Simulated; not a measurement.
# Co2Ge: a test of stability by relaxation and further scans

This session takes Co2Ge and sets out to disturb the structure and relax it again and break the symmetry and see whether a relaxation comes back.

Method: DFT PBEsol, scalar-relativistic, plane waves, PAW.

2 further runs of the same task are left out: 2 set aside as unsound or not needed.

## Step 1: The structure to begin with

Symmetry: P6_3/mmc, No. 194, hexagonal system. The conventional cell has a = 3.947 Å, b = 3.947 Å, c = 4.932 Å, α = 90.00°, β = 90.00°, γ = 120.00°. Around Co (site symmetry -6m2) lie 5 Ge at 2.28 to 2.47 Å and 6 Co at 2.59 Å. Around Co (site symmetry -3m) lie 8 Co at 2.47 to 2.59 Å and 6 Ge at 2.59 Å. Around Ge (site symmetry -6m2) lie 11 Co at 2.28 to 2.59 Å.

Structure file:

```xyz
6
Lattice="3.9474 0.0000 0.0000 -1.9737 3.4186 0.0000 0.0000 0.0000 4.9315" Properties=species:S:1:pos:R:3 pbc="T T T"
Co    1.9737    1.1395    1.2329
Co    0.0000    0.0000    2.4658
Co    0.0000    0.0000    0.0000
Co    0.0000    2.2790    3.6986
Ge    0.0000    2.2790    1.2329
Ge    1.9737    1.1395    3.6986
```

It goes back to an entry of the Materials Project.

It is the result of an earlier relaxation at this level (volume 11.09 Å³/atom; gap on the mesh: none (metal)).

## Step 2: Zero of the scan

The input, input.yaml:

```yaml
crystal:
  lattice:
    - [3.9474182287, 0.0, 0.0]
    - [-1.9737091144, 3.4185644654, 0.0]
    - [0.0, 0.0, 4.9315108738]
  atoms:
    - { symbol: Co, position: [0.6666666667, 0.3333333333, 0.25] }
    - { symbol: Co, position: [0.0, 0.0, 0.5] }
    - { symbol: Co, position: [0.0, 0.0, 0.0] }
    - { symbol: Co, position: [0.3333333333, 0.6666666667, 0.75] }
    - { symbol: Ge, position: [0.3333333333, 0.6666666667, 0.25] }
    - { symbol: Ge, position: [0.6666666667, 0.3333333333, 0.75] }
basis:
  ecutwfc: 420
kpoints:
  mp_grid: { grid: [12, 12, 8] }
hamiltonian:
  xc: pbesol
scf:
  occupations: { method: gaussian, width: 0.15 }
output:
  forces: true
  stress: true
  eigenvalues: true
```

Started as:

```bash
dft run input.yaml --threads 2 --pin off --max-ram 5120MiB --backend cpu --events-out ev --progress --plain --runs-dir out
```

Output (excerpt; [...] marks lines left out):

```text
Warning: RAYON_NUM_THREADS=2 ignored (pool sized by the plan → 2); use --threads N
[...]
Pseudopotentials: kind: paw
Pseudopotential: Co, paw, valence charge 17, recommended cutoff 420 eV (normal), Co.paw
Pseudopotential: Ge, paw, valence charge 14, recommended cutoff 420 eV (normal), Ge.paw
Functional definition: PBEsol
[...]
Crystal: 6 atoms, lattice volume = 66.548 Å³
Basis set: ecut = 420 eV, 1313 PW (Γ), exchange–correlation on 54×54×72 points (8 copies of the dense FFT grid, shifted against one another)
Bands: 58, of which v1, the nominal top of the filled ones, is band 48 counted from 1 (47 counted from 0)
Symmetry: 24 space group operations
Space group: P63/mmc (ITA 194), of the structure as read, at distance tolerance 4.1e-5 Å
k-points: 95 of 1152
[...]
SCF iter   1: F=—  HF=-28879.966016 eV  |F-HF|=—  |Δ(HF+E_count)|=         —  Δρ=2.53e-2  dr2=2.36e-1  ethr=1.77e-3  ⟨swp⟩=5.5  Hψ=17400  notcnv=0  defer=17
[...]
SCF iter   8: F=-28879.928813 eV  HF=-28879.928814 eV  |F-HF|=8.80e-8  |Δ(HF+E_count)|=   2.23e-7  Δρ=1.35e-5  dr2=9.35e-8  ethr=1.04e-10  ⟨swp⟩=7.2  Hψ=23656  notcnv=0
[...]
SCF converged after 8 iterations
Free energy (F): -28879.928813 eV
[...]
E sigma→0 (E₀):  -28879.894676 eV
Entropy (-TS):   -0.068275 eV (-11.379 meV/atom)
Fermi energy:    18.750596 eV
[...]
--- Forces (eV/Å), atoms counted from 1 ---
  atom   1  Co    -0.00000000    -0.00000000     0.00000000
  atom   2  Co    -0.00000000     0.00000000     0.00000000
  atom   3  Co    -0.00000000     0.00000000     0.00000000
  atom   4  Co    -0.00000000     0.00000000     0.00000000
  atom   5  Ge     0.00000000    -0.00000000     0.00000000
  atom   6  Ge     0.00000000     0.00000000     0.00000000
[...]
--- Stress (GPa, compression-positive) ---
        0.070118       0.000000       0.000000
        0.000000       0.070118      -0.000000
        0.000000      -0.000000       0.049813
  P = ⅓ Tr σ = 0.0633 GPa (0.633 kbar)
--- Band table (eV; the first three rows and the last of 95) ---
[...]
```

It took 9.1 s on 2 threads of Intel Xeon Platinum 8259CL at 2.50GHz (Skylake/Cascade Lake), shared host; peak memory 0.62 GiB.

Reference values: F = -28879.9288 eV; pressure 0.06 GPa; largest force 0.000 eV/Å; gap on the mesh none (metal).

## Step 3: Breaking the symmetry

Cell sheared at random, sigma 0.01, atoms nudged by 0.01 Å. Displacements in the unstrained cell, with the mean shift removed:

```csv
atom,ux (Å),uy (Å),uz (Å)
Co1,-0.011,-0.004,-0.004
Co2,0.008,0.006,0.000
Co3,0.008,0.003,-0.005
Co4,-0.001,0.013,0.003
Ge5,-0.015,-0.004,-0.002
Ge6,0.011,-0.014,0.008
```

Strain (xx, yy, zz, yz, xz, xy; engineering shear): (-0.0038, 0.0109, -0.0070, 0.0128, 0.0027, 0.0366).

## Step 4: The disturbed cell, one point

The input, input.yaml:

```yaml
crystal:
  lattice:
    - [3.9322408401, 0.0721850488, 0.005295831]
    - [-1.9036063341, 3.4196485647, 0.0192624378]
    - [0.0066160834, 0.0316071692, 4.8968421917]
  atoms:
    - { symbol: Co, position: [0.66323891, 0.3322458942, 0.2491350428] }
    - { symbol: Co, position: [0.0028158377, 0.0016718778, 0.4999472698] }
    - { symbol: Co, position: [0.0025097189, 0.0008054361, -0.0010777255] }
    - { symbol: Co, position: [0.3350765961, 0.6705903504, 0.7507071635] }
    - { symbol: Ge, position: [0.3288202341, 0.6653780651, 0.2495695553] }
    - { symbol: Ge, position: [0.6675387031, 0.3293083764, 0.751718694] }
basis:
  ecutwfc: 420
kpoints:
  mp_grid: { grid: [12, 12, 8] }
hamiltonian:
  xc: pbesol
scf:
  occupations: { method: gaussian, width: 0.15 }
output:
  forces: true
  stress: true
  eigenvalues: true
  write_density: true
  write_potential: true
  elf: true
  volumetric_format: npy
```

Started as:

```bash
dft run input.yaml --threads 2 --pin off --max-ram 5120MiB --backend cpu --events-out ev --progress --plain --runs-dir out
```

Output (excerpt; [...] marks lines left out):

```text
Warning: RAYON_NUM_THREADS=2 ignored (pool sized by the plan → 2); use --threads N
[...]
[... 4 set-up lines as earlier in the session ...]
[...]
Crystal: 6 atoms, lattice volume = 66.517 Å³
Basis set: ecut = 420 eV, 1321 PW (Γ), exchange–correlation on 54×54×72 points (8 copies of the dense FFT grid, shifted against one another)
Bands: 58, of which v1, the nominal top of the filled ones, is band 48 counted from 1 (47 counted from 0)
Symmetry: 1 space group operations
Space group: P1 (ITA 1), of the structure as read, at distance tolerance 4.1e-5 Å
k-points: 580 of 1152 (time reversal used)
[...]
SCF iter   1: F=—  HF=-28879.928609 eV  |F-HF|=—  |Δ(HF+E_count)|=         —  Δρ=2.53e-2  dr2=2.34e-1  ethr=1.77e-3  ⟨swp⟩=5.5  Hψ=106014  notcnv=0  defer=102
[...]
SCF iter   8: F=-28879.891372 eV  HF=-28879.891372 eV  |F-HF|=8.25e-8  |Δ(HF+E_count)|=   2.01e-7  Δρ=1.38e-5  dr2=8.63e-8  ethr=1.04e-10  ⟨swp⟩=10.3  Hψ=243562  notcnv=0
[...]
SCF converged after 8 iterations
Free energy (F): -28879.891372 eV
[...]
E sigma→0 (E₀):  -28879.857016 eV
Entropy (-TS):   -0.068712 eV (-11.452 meV/atom)
Fermi energy:    18.767238 eV
[...]
--- Forces (eV/Å), atoms counted from 1 ---
  atom   1  Co     0.15873492    -0.03000804     0.06768141
  atom   2  Co    -0.07497945    -0.03806022    -0.02342184
  atom   3  Co    -0.07613336    -0.01692570     0.05926363
  atom   4  Co     0.04329427    -0.24884915    -0.06537748
  atom   5  Ge    -0.30593969     0.17756010     0.05445589
  atom   6  Ge     0.25502869     0.15629112    -0.09260360
[...]
--- Stress (GPa, compression-positive) ---
        0.551561      -3.409487      -0.094672
       -3.409488      -2.135589      -0.501834
       -0.094673      -0.501837       2.352278
  P = ⅓ Tr σ = 0.2561 GPa (2.561 kbar)
--- Band table (eV; the first three rows and the last of 580) ---
[...]
```

Wall time 1.9 min (2 threads of Intel Xeon Platinum 8259CL at 2.50GHz (Skylake/Cascade Lake), shared host); peak memory 1.7 GiB.

Density in a lattice plane of the grid's cell (edges 3.93 and 4.90 Å, at 0.329 of the third edge), which holds Co and Ge.

Ten even steps from ' ' (0.23 e/Å³) to '@' (47.60 e/Å³):
```
                                        
                                        
                          ....          
                        ::++==..        
                      ..==@@%%--        
                        ::++==..        
                          ..            
                                        
                                        
                                        
                                        
                                        
                        ......          
                      ..--**++::        
                      ::++@@%%--..      
                      ..--**++::        
                        ......          
                                        
                                        
                                        
```
Columns run along the first of these edges and rows up along the second, over one cell in 20 and 20 even steps from the bottom left corner. Atoms in the plane (fractional): Co at (0.66, 0.25), Ge at (0.67, 0.75).

ELF in the same plane.

Ten even steps from '0' (0.00) to '9' (0.98):
```
22222222333333333333
32222223343332233343
33222233433211112344
43222234433100001344
43222234442100001344
43222234433100001344
33222233433211112344
32222223333333333333
22222222333333333332
22222222233333333332
22222222222222222222
32222333211122221122
33333333212356542112
34444443212589974212
34444443223799985212
34444443212589974212
33333333212356542112
32222333211122221122
22222222222222222222
22112222233333333332
```
Columns run along the first of these edges and rows up along the second, over one cell in 20 and 20 even steps from the bottom left corner. Atoms in the plane (fractional): Co at (0.66, 0.25), Ge at (0.67, 0.75).

Both are smooth fields of the valence electrons: close to the nuclei they are not physical.

The highest ELF values outside the cores: 0.45 beside Ge, off the lines to its neighbours, 1.2 Å from Ge.

## Step 5: Breaking the symmetry

All atoms moved at random, sigma 0.02 Å a component, cell strained at random, sigma 0.01. Displacements in the unstrained cell, with the mean shift removed:

```csv
atom,ux (Å),uy (Å),uz (Å)
Co1,0.020,0.012,-0.003
Co2,-0.005,-0.025,0.008
Co3,-0.008,-0.018,-0.013
Co4,-0.003,0.011,0.020
Ge5,-0.022,-0.010,0.008
Ge6,0.017,0.030,-0.020
```

Strain (xx, yy, zz, yz, xz, xy; engineering shear): (0.0155, -0.0046, 0.0124, -0.0063, 0.0042, -0.0093).

## Step 6: The disturbed cell, one point

The input, input.yaml:

```yaml
crystal:
  lattice:
    - [4.008524857, -0.0182728854, 0.0083598419]
    - [-2.0200872115, 3.412089499, -0.0148766006]
    - [0.0104439533, -0.0154306851, 4.992654651]
  atoms:
    - { symbol: Co, position: [0.6735083088, 0.3367485607, 0.249490716] }
    - { symbol: Co, position: [-0.0048637549, -0.0073668142, 0.5015454727] }
    - { symbol: Co, position: [-0.0046747339, -0.0053058257, -0.0026388964] }
    - { symbol: Co, position: [0.334221903, 0.670029949, 0.754026831] }
    - { symbol: Ge, position: [0.3264296319, 0.6638025052, 0.2516116269] }
    - { symbol: Ge, position: [0.6753786452, 0.3420916249, 0.7459642497] }
basis:
  ecutwfc: 420
kpoints:
  mp_grid: { grid: [12, 12, 8] }
hamiltonian:
  xc: pbesol
scf:
  occupations: { method: gaussian, width: 0.15 }
output:
  forces: true
  stress: true
  eigenvalues: true
```

Started as:

```bash
dft run input.yaml --threads 2 --pin off --max-ram 5120MiB --backend cpu --events-out ev --progress --plain --runs-dir out
```

Output (excerpt; [...] marks lines left out):

```text
Warning: RAYON_NUM_THREADS=2 ignored (pool sized by the plan → 2); use --threads N
[...]
[... 4 set-up lines as earlier in the session ...]
[...]
Crystal: 6 atoms, lattice volume = 68.102 Å³
Basis set: ecut = 420 eV, 1353 PW (Γ), exchange–correlation on 54×54×72 points (8 copies of the dense FFT grid, shifted against one another)
Bands: 58, of which v1, the nominal top of the filled ones, is band 48 counted from 1 (47 counted from 0)
[... 2 set-up lines as earlier in the session ...]
k-points: 580 of 1152 (time reversal used)
[...]
SCF iter   1: F=—  HF=-28879.903586 eV  |F-HF|=—  |Δ(HF+E_count)|=         —  Δρ=2.45e-2  dr2=2.24e-1  ethr=1.77e-3  ⟨swp⟩=5.5  Hψ=104178  notcnv=0  defer=80
[...]
SCF iter   8: F=-28879.868359 eV  HF=-28879.868359 eV  |F-HF|=7.75e-8  |Δ(HF+E_count)|=   2.12e-7  Δρ=1.15e-5  dr2=8.94e-8  ethr=1.04e-10  ⟨swp⟩=7.1  Hψ=149858  notcnv=0
[...]
SCF converged after 8 iterations
Free energy (F): -28879.868359 eV
[...]
E sigma→0 (E₀):  -28879.833000 eV
Entropy (-TS):   -0.070719 eV (-11.786 meV/atom)
Fermi energy:    18.228027 eV
[...]
--- Forces (eV/Å), atoms counted from 1 ---
  atom   1  Co    -0.53289453    -0.28890340    -0.07700548
  atom   2  Co     0.03674390     0.23484133    -0.10719994
  atom   3  Co     0.05855316     0.17054973     0.17460112
  atom   4  Co     0.23680635     0.02745630    -0.05832271
  atom   5  Ge     0.58511322     0.01310884    -0.00107302
  atom   6  Ge    -0.38432284    -0.15707623     0.06900181
[...]
--- Stress (GPa, compression-positive) ---
       -4.961238       2.146982      -0.124351
        2.146982      -3.026020       0.234541
       -0.124352       0.234543      -5.619650
  P = ⅓ Tr σ = -4.5356 GPa (-45.356 kbar)
--- Band table (eV; the first three rows and the last of 580) ---
[...]
```

Wall time 90 s (2 threads of Intel Xeon Platinum 8259CL at 2.50GHz (Skylake/Cascade Lake), shared host); peak memory 1.7 GiB.

(Continued in part 2 of 2.)
